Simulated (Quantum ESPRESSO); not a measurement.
HfTeSe: equation of state with r2SCAN

Crystal: HfTeSe.

```
Hf Te Se
1.0
     3.88401    0.00000    0.00000
    -1.94201    3.36365    0.00000
     0.00000    0.00000    6.76958
Hf Te Se
1 1 1
Direct
  0.00000 0.00000 0.98177
  0.66667 0.33333 0.25072
  0.33333 0.66667 0.76752
```

The cell comes from a database or a generator and needn't be the stable form of this composition.

* Program: Quantum ESPRESSO 7.5
* Task: equation of state
* Functional: r2SCAN
* Potentials or basis: SG15 PBE 1.2
* Cutoff: 952 eV
* Density cutoff: 3810 eV
* k mesh: 4 × 4 × 2
* Occupations: fermi-dirac, width 0.05 eV
* Spin: no spin polarisation

```yaml
Equilibrium_volume: 28.86 Å³/atom
Bulk_modulus_at_fixed_shape_and_positions: 68 GPa
Pressure_derivative_of_the_bulk_modulus: 3.3
```

Energy against volume, from the lowest point:
```csv
volume (Å³/atom),energy (meV/atom)
27.712,10.30
28.301,2.35
28.891,0.00
29.480,2.78
30.070,10.25
30.660,22.01
31.249,37.71
```

All runs of the series together: 9.6 min on 2 threads of AMD EPYC 9R45 96-Core Processor (Zen 5) (shared host).

Caveat: the k mesh is coarse (spacing up to 0.47 Å⁻¹), so the values aren't converged; the potentials were made for another functional, which shifts forces and pressure; the cell was scaled at fixed shape and fractional positions, which overstates the stiffness of a crystal with free parameters, most of all of layers and chains. Spin-orbit coupling is left out, which matters for the levels of Hf, Te.
